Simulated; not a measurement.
# AlHF2: one candidate of a structure search, part 3 of 3

The task: take a trial cell of AlHF2 to zero force and stress.

DFT PBE, scalar-relativistic, plane waves, PAW. Earlier steps stand in the parts before.

## 6. Full relaxation

The end of the coarse run is made exact in the group found at a tolerance of 0.06 Å and reduced to its primitive cell.

Input file input.yaml:

```yaml
crystal:
  lattice:
    - [2.6588708961, 0.0, 0.0]
    - [-1.3294354481, 2.3026497414, 0.0]
    - [0.0, 0.0, 11.4807841253]
  atoms:
    - { symbol: Al, position: [0.6666666667, 0.3333333333, 0.25] }
    - { symbol: Al, position: [0.3333333333, 0.6666666667, 0.75] }
    - { symbol: H, position: [0.0, 0.0, 0.0] }
    - { symbol: H, position: [0.0, 0.0, 0.5] }
    - { symbol: F, position: [0.6666666667, 0.3333333333, 0.914555642] }
    - { symbol: F, position: [0.3333333333, 0.6666666667, 0.085444358] }
    - { symbol: F, position: [0.3333333333, 0.6666666667, 0.414555642] }
    - { symbol: F, position: [0.6666666667, 0.3333333333, 0.585444358] }
basis:
  ecutwfc: 420
kpoints:
  mp_grid: { grid: [18, 18, 4] }
hamiltonian:
  xc: pbe
scf:
  occupations: { method: gaussian, width: 0.1 }
output:
  forces: true
  stress: true
  eigenvalues: true
  write_density: true
  write_potential: true
  elf: true
  volumetric_format: npy
relax:
  adjacent_minimum: "off"
  f_tol: 0.01
  max_steps: 80
  cell: { stress_tol: 0.05 }
```

Launch:

```bash
$ dft run input.yaml --threads 1 --pin off --max-ram 2560MiB --backend cpu --events-out ev --progress --plain --runs-dir out
```

Standard output:

```text
Warning: RAYON_NUM_THREADS=1 ignored (pool sized by the plan → 1); use --threads N
Engine: dft, x86_64-unknown-linux-gnu
Pseudopotentials: kind: paw
Pseudopotential: Al, paw, valence charge 3, recommended cutoff 420 eV (normal), Al.paw
Pseudopotential: H, paw, valence charge 1, recommended cutoff 420 eV (normal), H.paw
Pseudopotential: F, paw, valence charge 7, recommended cutoff 420 eV (normal), F.paw
Functional definition: PBE
  parameter kappa = 0.804
  parameter beta = 0.06672455060314922
  exchange = pbe_x(kappa = kappa, mu = beta*pi^2/3)
  correlation = pbe_c(beta = beta)
Crystal: 8 atoms, lattice volume = 70.291 Å³
Basis set: ecut = 420 eV, 1401 PW (Γ), exchange–correlation on 36×36×160 points (8 copies of the dense FFT grid, shifted against one another)
Bands: 26, of which v1, the nominal top of the filled ones, is band 18 counted from 1 (17 counted from 0)
Symmetry: 24 space group operations
Space group: P63/mmc (ITA 194), of the structure as read, at distance tolerance 4.1e-5 Å
k-points: 111 of 1296
Non-local potential: Al, projectors of the file, l = 0: 2, l = 1: 2, l = 2: 1
Non-local potential: H, projectors of the file, l = 0: 2, l = 1: 1
Non-local potential: F, projectors of the file, l = 0: 2, l = 1: 2, l = 2: 1
PAW form: soft (Blöchl's): semilocal exchange-correlation on the pseudo side does not see the compensation charge
PAW one-centre angular grid: Al, 110 points (default); XC on 64 Gauss nodes
PAW one-centre angular grid: H, 110 points (default); XC on 64 Gauss nodes
PAW one-centre angular grid: F, 110 points (default); XC on 64 Gauss nodes
Initial density: superposition of atomic densities (neutral atoms: chi_scale 0, normalization atom), corrected by the library's trained network
Initial wavefunctions: pseudopotential atomic-orbital guess
Functional: x = pbe(κ = 0.804, μ = 0.2195149727645171), c = pbe(β = 0.06672455060314922)
SCF iter   1: F=—  HF=-4335.558141 eV  |F-HF|=—  |Δ(HF+E_count)|=         —  Δρ=1.01e-2  dr2=5.58e-2  ethr=1.77e-3  ⟨swp⟩=6.9  Hψ=14842  notcnv=0  defer=20
preconditioner: auto → none  [metal: Δε(μ)=0.014 eV  Ē_g=14.540 eV  σ=0.100 eV  W_gap=0.08  n_scr=8 (ndim 8)  ℏωp=26.6 eV  f_vac=0.000  D(μ)=0.18/eV (n_scr^D=2)  sad-step TF]
SCF iter   2: F=—  HF=-4335.558464 eV  |F-HF|=—  |Δ(HF+E_count)|=   3.23e-4  Δρ=6.12e-3  dr2=2.59e-2  ethr=1.55e-4  ⟨swp⟩=1.0  Hψ=3774  notcnv=0  defer=27
SCF iter   3: F=—  HF=-4335.556575 eV  |F-HF|=—  |Δ(HF+E_count)|=   1.89e-3  Δρ=1.50e-3  dr2=1.11e-3  ethr=7.19e-5  ⟨swp⟩=2.5  Hψ=4069  notcnv=0  defer=27
SCF iter   4: F=—  HF=-4335.556423 eV  |F-HF|=—  |Δ(HF+E_count)|=   1.52e-4  Δρ=2.78e-4  dr2=3.02e-5  ethr=3.08e-6  ⟨swp⟩=2.6  Hψ=4596  notcnv=0  defer=27
SCF iter   5: F=—  HF=-4335.556361 eV  |F-HF|=—  |Δ(HF+E_count)|=   6.17e-5  Δρ=5.91e-5  dr2=1.80e-6  ethr=8.39e-8  ⟨swp⟩=2.0  Hψ=4122  notcnv=0  defer=27
SCF iter   6: F=-4335.556361 eV  HF=-4335.556361 eV  |F-HF|=1.00e-8  |Δ(HF+E_count)|=   1.62e-7  Δρ=9.59e-6  dr2=6.36e-8  ethr=2.78e-10  ⟨swp⟩=10.1  Hψ=19567  notcnv=0
SCF 1 converged in 6 iterations: F = -4335.556361 eV  dr2 = 6.36e-8
relax step   1: F+E_penalty+E_count = -4335.55636123 eV  Δ(F+E_penalty+E_count) = +0.000e0 eV  max|allowed force component| = 3.723e-2 eV/Å  Δτ_max = 0.0000 Å  P = -0.076 GPa  Ω = 70.291 Å³  (6 SCF iters, dr2 threshold 1.00e-7 eV, accepted)
Crystal: 8 atoms, lattice volume = 70.217 Å³
Initial density: handed on by an earlier stage of this run
Initial wavefunctions: those handed on with the density
iter 1 solved again at ethr=1.14e-7 eV; its pass at ethr=3.10e-3 eV (dr2=4.11e-5 eV) is discarded
SCF iter   1: F=—  HF=-4335.557216 eV  |F-HF|=—  |Δ(HF+E_count)|=         —  Δρ=4.11e-4  dr2=4.15e-5  ethr=1.14e-7  ⟨swp⟩=2.0  Hψ=14608  notcnv=0
preconditioner: auto → none  [metal: Δε(μ)=0.011 eV  Ē_g=14.535 eV  σ=0.100 eV  W_gap=0.06  n_scr=8 (ndim 8)  ℏωp=26.6 eV  f_vac=0.000  D(μ)=0.20/eV (n_scr^D=2)]
SCF iter   2: F=—  HF=-4335.557123 eV  |F-HF|=—  |Δ(HF+E_count)|=   9.26e-5  Δρ=1.82e-4  dr2=7.21e-6  ethr=1.14e-7  ⟨swp⟩=1.7  Hψ=3659  notcnv=0
SCF iter   3: F=—  HF=-4335.557124 eV  |F-HF|=—  |Δ(HF+E_count)|=   3.83e-7  Δρ=2.68e-5  dr2=3.04e-7  ethr=2.00e-8  ⟨swp⟩=1.5  Hψ=3793  notcnv=0
iter 4 did not close the SCF: its close was put off for the readings that it lacked (scf_convergence_deferred on its scf_iter line)
SCF iter   4: F=-4335.557124 eV  HF=-4335.557124 eV  |F-HF|=5.31e-10  |Δ(HF+E_count)|=   1.05e-8  Δρ=4.98e-6  dr2=1.08e-8  ethr=8.43e-10  ⟨swp⟩=2.5  Hψ=4704  notcnv=0
iter 5 did not close the SCF: its close was put off for the readings that it lacked (scf_convergence_deferred on its scf_iter line)
SCF iter   5: F=-4335.557124 eV  HF=-4335.557124 eV  |F-HF|=2.29e-10  |Δ(HF+E_count)|=   2.52e-9  Δρ=1.11e-6  dr2=5.95e-10  ethr=3.01e-11  ⟨swp⟩=2.0  Hψ=4256  notcnv=0
SCF iter   6: F=-4335.557124 eV  HF=-4335.557124 eV  |F-HF|=1.09e-11  |Δ(HF+E_count)|=  2.91e-11  Δρ=2.15e-7  dr2=2.43e-11  ethr=1.65e-12  ⟨swp⟩=3.8  Hψ=12638  notcnv=0
SCF 2 converged in 6 iterations: F = -4335.557124 eV  dr2 = 2.43e-11
relax step   2: F+E_penalty+E_count = -4335.55712374 eV  Δ(F+E_penalty+E_count) = -7.625e-4 eV  max|allowed force component| = 5.546e-3 eV/Å  Δτ_max = 0.0026 Å  P = +0.012 GPa  Ω = 70.217 Å³  energy of the carried Pulay correction = +3.478e-4 eV  (6 SCF iters, dr2 threshold 2.45e-7 eV, accepted)
Crystal: 8 atoms, lattice volume = 70.213 Å³
iter 1 solved again at ethr=4.56e-9 eV; its pass at ethr=3.10e-3 eV (dr2=1.64e-6 eV) is discarded
SCF iter   1: F=—  HF=-4335.557243 eV  |F-HF|=—  |Δ(HF+E_count)|=         —  Δρ=1.29e-4  dr2=2.04e-6  ethr=4.56e-9  ⟨swp⟩=2.2  Hψ=14573  notcnv=0
preconditioner: auto → none  [metal: Δε(μ)=0.011 eV  Ē_g=14.534 eV  σ=0.100 eV  W_gap=0.06  n_scr=8 (ndim 8)  ℏωp=26.6 eV  f_vac=0.000  D(μ)=0.20/eV (n_scr^D=2)]
SCF iter   2: F=—  HF=-4335.557152 eV  |F-HF|=—  |Δ(HF+E_count)|=   9.10e-5  Δρ=5.82e-5  dr2=3.63e-7  ethr=4.56e-9  ⟨swp⟩=2.7  Hψ=4706  notcnv=0
iter 3 did not close the SCF: its close was put off for the readings that it lacked (scf_convergence_deferred on its scf_iter line)
SCF iter   3: F=-4335.557152 eV  HF=-4335.557152 eV  |F-HF|=2.59e-9  |Δ(HF+E_count)|=   6.94e-8  Δρ=5.44e-6  dr2=5.90e-9  ethr=1.01e-9  ⟨swp⟩=2.0  Hψ=4885  notcnv=0
iter 4 did not close the SCF: its close was put off for the readings that it lacked (scf_convergence_deferred on its scf_iter line)
SCF iter   4: F=-4335.557152 eV  HF=-4335.557152 eV  |F-HF|=1.91e-11  |Δ(HF+E_count)|=   3.53e-9  Δρ=9.82e-7  dr2=3.31e-10  ethr=1.64e-11  ⟨swp⟩=2.8  Hψ=5374  notcnv=0
iter 5 did not close the SCF: its close was put off for the readings that it lacked (scf_convergence_deferred on its scf_iter line)
SCF iter   5: F=-4335.557152 eV  HF=-4335.557152 eV  |F-HF|=1.82e-12  |Δ(HF+E_count)|=  1.26e-10  Δρ=1.14e-7  dr2=3.55e-12  ethr=1.00e-12  ⟨swp⟩=2.7  Hψ=4607  notcnv=0
SCF iter   6: F=-4335.557152 eV  HF=-4335.557152 eV  |F-HF|=9.09e-13  |Δ(HF+E_count)|=  1.82e-12  Δρ=1.43e-8  dr2=8.78e-14  ethr=1.00e-12  ⟨swp⟩=3.2  Hψ=10057  notcnv=0
SCF 3 converged in 6 iterations: F = -4335.557152 eV  dr2 = 8.78e-14
relax step   3: F+E_penalty+E_count = -4335.55715164 eV  Δ(F+E_penalty+E_count) = -2.790e-5 eV  max|allowed force component| = 3.653e-3 eV/Å  Δτ_max = 0.0008 Å  P = +0.020 GPa  Ω = 70.213 Å³  energy of the carried Pulay correction = +3.674e-4 eV  (6 SCF iters, accepted)
Crystal: 8 atoms, lattice volume = 70.229 Å³
iter 1 solved again at ethr=5.25e-9 eV; its pass at ethr=3.10e-3 eV (dr2=1.89e-6 eV) is discarded
SCF iter   1: F=—  HF=-4335.557173 eV  |F-HF|=—  |Δ(HF+E_count)|=         —  Δρ=5.18e-5  dr2=2.06e-6  ethr=5.25e-9  ⟨swp⟩=2.1  Hψ=14088  notcnv=0
preconditioner: auto → none  [metal: Δε(μ)=0.011 eV  Ē_g=14.533 eV  σ=0.100 eV  W_gap=0.06  n_scr=8 (ndim 8)  ℏωp=26.6 eV  f_vac=0.000  D(μ)=0.20/eV (n_scr^D=2)]
SCF iter   2: F=—  HF=-4335.557083 eV  |F-HF|=—  |Δ(HF+E_count)|=   9.04e-5  Δρ=2.33e-5  dr2=1.72e-7  ethr=5.25e-9  ⟨swp⟩=2.9  Hψ=4368  notcnv=0
iter 3 did not close the SCF: its close was put off for the readings that it lacked (scf_convergence_deferred on its scf_iter line)
SCF iter   3: F=-4335.557083 eV  HF=-4335.557083 eV  |F-HF|=1.43e-9  |Δ(HF+E_count)|=   3.08e-8  Δρ=5.35e-6  dr2=6.37e-9  ethr=4.78e-10  ⟨swp⟩=2.8  Hψ=4767  notcnv=0
iter 4 did not close the SCF: its close was put off for the readings that it lacked (scf_convergence_deferred on its scf_iter line)
SCF iter   4: F=-4335.557083 eV  HF=-4335.557083 eV  |F-HF|=1.10e-10  |Δ(HF+E_count)|=   2.70e-9  Δρ=7.63e-7  dr2=1.74e-10  ethr=1.77e-11  ⟨swp⟩=2.9  Hψ=4898  notcnv=0
iter 5 did not close the SCF: its close was put off for the readings that it lacked (scf_convergence_deferred on its scf_iter line)
SCF iter   5: F=-4335.557083 eV  HF=-4335.557083 eV  |F-HF|=1.82e-12  |Δ(HF+E_count)|=  1.34e-10  Δρ=6.68e-8  dr2=1.37e-12  ethr=1.00e-12  ⟨swp⟩=1.7  Hψ=3902  notcnv=0
SCF iter   6: F=-4335.557083 eV  HF=-4335.557083 eV  |F-HF|=9.09e-13  |Δ(HF+E_count)|=  2.73e-12  Δρ=1.13e-8  dr2=3.84e-14  ethr=1.00e-12  ⟨swp⟩=3.0  Hψ=9776  notcnv=0
SCF 4 converged in 6 iterations: F = -4335.557083 eV  dr2 = 3.84e-14
relax step   4: F+E_penalty+E_count = -4335.55708259 eV  Δ(F+E_penalty+E_count) = +6.905e-5 eV  max|allowed force component| = 2.095e-4 eV/Å  Δτ_max = 0.0003 Å  P = -0.006 GPa  Ω = 70.229 Å³  energy of the carried Pulay correction = +2.933e-4 eV  (6 SCF iters, accepted)
Initial wavefunctions: pseudopotential atomic-orbital guess (no wavefunctions were taken with the density)
iter 1 solved again at ethr=1.26e-7 eV; its pass at ethr=3.10e-3 eV (dr2=4.52e-5 eV) is discarded
SCF iter   1: F=—  HF=-4335.556916 eV  |F-HF|=—  |Δ(HF+E_count)|=         —  Δρ=1.61e-5  dr2=2.37e-8  ethr=1.26e-7  ⟨swp⟩=2.6  Hψ=21048  notcnv=0
preconditioner: auto → none  [metal: Δε(μ)=0.011 eV  Ē_g=14.532 eV  σ=0.100 eV  W_gap=0.06  n_scr=8 (ndim 8)  ℏωp=26.6 eV  f_vac=0.000  D(μ)=0.20/eV (n_scr^D=2)]
SCF iter   2: F=—  HF=-4335.556826 eV  |F-HF|=—  |Δ(HF+E_count)|=   8.98e-5  Δρ=7.88e-6  dr2=5.39e-9  ethr=6.59e-11  ⟨swp⟩=2.5  Hψ=5001  notcnv=0
SCF iter   3: F=—  HF=-4335.556826 eV  |F-HF|=—  |Δ(HF+E_count)|=   1.71e-8  Δρ=1.00e-6  dr2=3.89e-10  ethr=1.50e-11  ⟨swp⟩=2.3  Hψ=4696  notcnv=0
iter 4 did not close the SCF: its close was put off for the readings that it lacked (scf_convergence_deferred on its scf_iter line)
SCF iter   4: F=-4335.556826 eV  HF=-4335.556826 eV  |F-HF|=1.82e-11  |Δ(HF+E_count)|=  2.77e-10  Δρ=2.83e-7  dr2=2.37e-11  ethr=1.08e-12  ⟨swp⟩=2.2  Hψ=4781  notcnv=0
iter 5 did not close the SCF: its close was put off for the readings that it lacked (scf_convergence_deferred on its scf_iter line)
SCF iter   5: F=-4335.556826 eV  HF=-4335.556826 eV  |F-HF|=0.00e0  |Δ(HF+E_count)|=  2.18e-11  Δρ=8.48e-8  dr2=3.04e-12  ethr=1.00e-12  ⟨swp⟩=1.0  Hψ=2886  notcnv=0
iter 6 did not close the SCF: its close was put off for the readings that it lacked (scf_convergence_deferred on its scf_iter line)
SCF iter   6: F=-4335.556826 eV  HF=-4335.556826 eV  |F-HF|=9.09e-13  |Δ(HF+E_count)|=  9.09e-13  Δρ=1.08e-8  dr2=4.60e-14  ethr=1.00e-12  ⟨swp⟩=1.0  Hψ=2886  notcnv=0
iter 7 did not close the SCF: its close was put off for the readings that it lacked (scf_convergence_deferred on its scf_iter line)
SCF iter   7: F=-4335.556826 eV  HF=-4335.556826 eV  |F-HF|=1.82e-12  |Δ(HF+E_count)|=  9.09e-13  Δρ=1.71e-9  dr2=8.43e-16  ethr=1.00e-12  ⟨swp⟩=1.0  Hψ=2886  notcnv=0
SCF iter   8: F=-4335.556826 eV  HF=-4335.556826 eV  |F-HF|=0.00e0  |Δ(HF+E_count)|=  9.09e-13  Δρ=4.12e-10  dr2=5.60e-17  ethr=1.00e-12  ⟨swp⟩=2.0  Hψ=6808  notcnv=0
SCF 5 converged in 8 iterations: F = -4335.556826 eV  dr2 = 5.60e-17
relax step   5: F+E_penalty+E_count = -4335.55682636 eV  Δ(F+E_penalty+E_count) = +2.562e-4 eV  max|allowed force component| = 1.965e-4 eV/Å  Δτ_max = 0.0000 Å  P = -0.014 GPa  Ω = 70.229 Å³  stress off target by 2.19e-2 GPa  SCF on the basis re-selected at this cell (its energy is not comparable with the rows above)  (8 SCF iters)
basis re-selected at this cell: Δ(F+E_penalty+E_count) = +2.562e-4 eV, ΔP = -0.008 GPa vs the last step (what re-selecting the basis moved, of the pressure what is left beyond the Pulay correction that the steps carried, after the strain that the cell walked since its last selection, with what the two solves' SCF thresholds leave and, on support functions, any second-order correction that the steps lacked; it is no measure of the basis error at this ecutwfc). This SCF's stress stands 2.19e-2 GPa from its target on what of the cell is left free (relax.cell.stress_tol is 5.00e-2 GPa) and its largest allowed force component is 1.96e-4 eV/Å (relax.f_tol is 1.00e-2 eV/Å): within both
SCF converged after 8 iterations
Free energy (F): -4335.556826 eV
Harris-Foulkes:  -4335.556826 eV  (|F-HF|=0.00e0)
Internal energy: -4335.555842 eV  (E = F + TS)
E sigma→0 (E₀):  -4335.556334 eV
Entropy (-TS):   -0.000984 eV (-0.123 meV/atom)
Fermi energy:    6.689073 eV
--- Per-component energies (eV) ---
  E_band       = -96.133163
  E_kinetic    = 886.877054
  E_local      = -2574.342770  (includes V_loc(G=0)·N_el)
  E_nonlocal   = 315.922335
  E_hartree    = 1015.429215
  E_xc         = -412.862253
  E_vxc        = -485.702804  (∫ρ·V_xc dr)
  E_paw        = -1735.221100  (= ΣΔE_a)
  E_vpaw       = -269.752591  (= ΣTr[D̂ρ^β])
  E_aug_tail   = 0.007183  (compensation charges beyond the density's cutoff)
  E_ewald      = -1831.365506
  E_smearing   = -0.000984  (= −TS)
  E_closure    = 0.000000  (closes the sum)
  Σ components = -4335.556826   (vs F -4335.556826, Δ=0.00e0)
--- Forces (eV/Å), atoms counted from 1 ---
  atom   1  Al    -0.00000000     0.00000000     0.00000000
  atom   2  Al     0.00000000    -0.00000000     0.00000000
  atom   3  H      0.00000000    -0.00000000     0.00000000
  atom   4  H      0.00000000    -0.00000000     0.00000000
  atom   5  F      0.00000000     0.00000000    -0.00019650
  atom   6  F      0.00000000    -0.00000000     0.00019650
  atom   7  F      0.00000000    -0.00000000    -0.00019650
  atom   8  F     -0.00000000     0.00000000     0.00019650
  max |Σ_I F_I| component: 5.32e-17 eV/Å
--- Stress (GPa, compression-positive) ---
       -0.021944       0.000000       0.000000
        0.000000      -0.021944       0.000000
        0.000000       0.000000       0.001601
  P = ⅓ Tr σ = -0.0141 GPa (-0.141 kbar)
--- Band table (eV; the first three rows and the last of 111) ---
  k-point 0: bands = ["-18.0761", "-18.0385", "-17.1793", "-17.1293", "-3.3409", "-2.4690", "-1.3639", "1.3010", "1.4139", "2.8013", "2.8013", "2.8136", "2.8136", "3.0569", "3.0569", "3.0702", "3.0702", "4.2037", "6.7097", "8.6434", "10.5077", "12.0531", "15.9384", "18.1870", "20.4085", "21.3814"]
  k-point 1: bands = ["-18.0708", "-18.0443", "-17.1717", "-17.1364", "-3.2598", "-2.6920", "-1.0221", "0.4804", "2.2558", "2.8030", "2.8030", "2.8117", "2.8117", "3.0590", "3.0590", "3.0682", "3.0682", "3.8648", "7.0207", "8.3189", "10.8004", "11.8481", "16.1984", "17.6802", "21.0759", "21.3878"]
  k-point 2: bands = ["-18.0578", "-18.0578", "-17.1538", "-17.1538", "-3.0272", "-3.0272", "-0.3333", "-0.3333", "2.8072", "2.8072", "2.8072", "2.8072", "3.0636", "3.0636", "3.0636", "3.0636", "3.1242", "3.1242", "7.6673", "7.6673", "11.3558", "11.3558", "16.8558", "16.8558", "21.4033", "21.4033"]
  k-point 110: bands = ["-16.7139", "-16.7139", "-16.6993", "-16.6993", "-1.0270", "-1.0270", "0.1505", "0.1505", "0.2032", "0.2032", "1.0916", "1.0916", "1.5444", "1.5444", "1.9306", "1.9306", "6.6116", "6.6116", "8.2354", "8.2354", "9.4539", "9.4539", "9.6073", "9.6073", "14.8773", "14.8773"]
--- Relaxed structure (4 steps of the walk, 4 accepted, 1 SCFs on fresh bases) ---
  F+E_penalty+E_count = -4335.55682636 eV   max|allowed force component| = 1.965e-4 eV/Å   (the final SCF, on the basis selected at the relaxed cell)
  cell:  # Å, volume = 70.2285 Å³
    - [2.6561608935052563, 2.883816282485856e-11, 0.0]
    - [-1.3280804467776026, 2.300302810299906, 0.0]
    - [0.0, 0.0, 11.49408131881879]
  atoms:
    - { symbol: Al, position: [0.6666666666666667, 0.3333333333333334, 0.25000000000000006] }
    - { symbol: Al, position: [0.33333333333333337, 0.6666666666666667, 0.7500000000000002] }
    - { symbol: H, position: [-1.8066068192128435e-35, 1.3438987293933935e-34, -1.1804530952030837e-21] }
    - { symbol: H, position: [-4.261512468667577e-35, 1.3961735584165477e-34, 0.5000000000000001] }
    - { symbol: F, position: [0.6666666666666667, 0.3333333333333334, 0.9148211555116081] }
    - { symbol: F, position: [0.33333333333333337, 0.6666666666666667, 0.08517884448839214] }
    - { symbol: F, position: [0.33333333333333337, 0.6666666666666667, 0.414821155511608] }
    - { symbol: F, position: [0.6666666666666667, 0.3333333333333334, 0.5851788444883923] }
```

Wall time 34 s (1 thread of Intel Xeon Platinum 8488C (Sapphire Rapids), shared host); peak memory 0.5 GiB.

Relaxation path:

| step | energy from step 1 (eV/cell) | largest force component (eV/Å) | pressure (GPa) | volume (Å³) |
| --- | --- | --- | --- | --- |
| 1 | 0.0000 | 0.0372 | -0.08 | 70.29 |
| 2 | -0.0008 | 0.0055 | 0.01 | 70.22 |
| 3 | -0.0008 | 0.0037 | 0.02 | 70.21 |
| 4 | -0.0007 | 0.0002 | -0.01 | 70.23 |
| 5 | -0.0005 | 0.0002 | -0.01 | 70.23 |

Step 1 is the start. Step 5 repeats the geometry before it on a plane-wave basis chosen anew for that cell, so its energy need not be comparable with the rows above.

|  | before | after | change |
| --- | --- | --- | --- |
| a (Å) | 2.659 | 2.656 | -0.1 % |
| b (Å) | 2.659 | 2.656 | -0.1 % |
| c (Å) | 11.481 | 11.494 | +0.1 % |
| volume (Å³/atom) | 8.79 | 8.78 | -0.1 % |
| shortest distance (Å) | 1.822 | 1.819 | -0.1 % |
| space group (0.01 Å) | P6_3/mmc | P6_3/mmc | same |

The run keeps the 24 symmetry operations of the start, so it could not have lowered the symmetry.

Density in a lattice plane of the grid's cell (edges 2.66 and 11.49 Å, at 0.333 of the third edge), which holds Al and F.

Values in e/Å³, 12 rows by 6 columns:
```
 0.42  0.11  0.47  4.61 12.62  4.85
 0.15  0.12  0.16  0.29  0.42  0.29
 0.26  0.25  0.25  0.23  0.21  0.24
 0.15  0.12  0.16  0.29  0.42  0.29
 0.42  0.11  0.47  4.61 12.62  4.85
 0.14  0.15  0.14  0.17  0.24  0.18
 0.42  0.82  0.46  0.12  0.06  0.12
 0.15  0.17  0.16  0.12  0.10  0.12
 0.26  0.28  0.25  0.10  0.07  0.11
 0.15  0.17  0.16  0.12  0.10  0.12
 0.42  0.82  0.46  0.12  0.06  0.12
 0.14  0.15  0.14  0.17  0.24  0.18
```
Columns run along the first of these edges and rows up along the second, over one cell in 6 and 12 even steps from the bottom left corner. Atoms in the plane (fractional): Al at (0.67, 0.25), F at (0.67, 0.91), F at (0.67, 0.59).

ELF in the same plane.

Values, 12 rows by 6 columns:
```
0.54 0.05 0.53 0.79 0.51 0.78
0.15 0.17 0.16 0.27 0.37 0.27
0.76 0.77 0.75 0.61 0.50 0.62
0.15 0.17 0.16 0.27 0.37 0.27
0.54 0.05 0.53 0.79 0.51 0.78
0.06 0.12 0.07 0.14 0.32 0.15
0.55 0.70 0.53 0.11 0.02 0.10
0.15 0.15 0.16 0.16 0.11 0.16
0.76 0.83 0.75 0.02 0.33 0.10
0.15 0.15 0.16 0.16 0.11 0.16
0.55 0.70 0.53 0.11 0.02 0.10
0.06 0.12 0.07 0.14 0.32 0.15
```
Columns run along the first of these edges and rows up along the second, over one cell in 6 and 12 even steps from the bottom left corner. Atoms in the plane (fractional): Al at (0.67, 0.25), F at (0.67, 0.91), F at (0.67, 0.59).

Both are smooth fields of the valence electrons: close to the nuclei they are not physical.

The highest ELF values outside the cores: 0.95 between the atoms, 1.5 Å from Al; 0.92 at H; 0.82 in the shell around F, 0.6 Å from F.

## 7. Outcome

What follows sums up all 3 parts. Changes of volume or cell count from the first structure of part 1.

| quantity | value |
| --- | --- |
| symmetry at the end (tolerance 0.05 Å) | space group P6_3/mmc (No. 194) |
| conventional cell | a = 2.656 Å, b = 2.656 Å, c = 11.494 Å, α = 90.00°, β = 90.00°, γ = 120.00° |
| volume | 8.78 Å³/atom |
| energy over the elements (uncorrected; H, N, O, F and Cl as molecules) | -0.80 eV/atom |
| gap on the mesh | none (metal) |

What this shows: The space group P6_3/mmc (No. 194) is kept, and the volume per atom shrinks by 17.7 % from the first guess. It lies below the elements, which doesn't yet make it stable: competing phases were not computed in this session. No finished test with a distortion of lower symmetry is shown, so the end may be a saddle point. A spin-polarised run here lost its starting moments, which speaks against magnetism, though one start doesn't rule it out. Other magnetic orders were not searched.
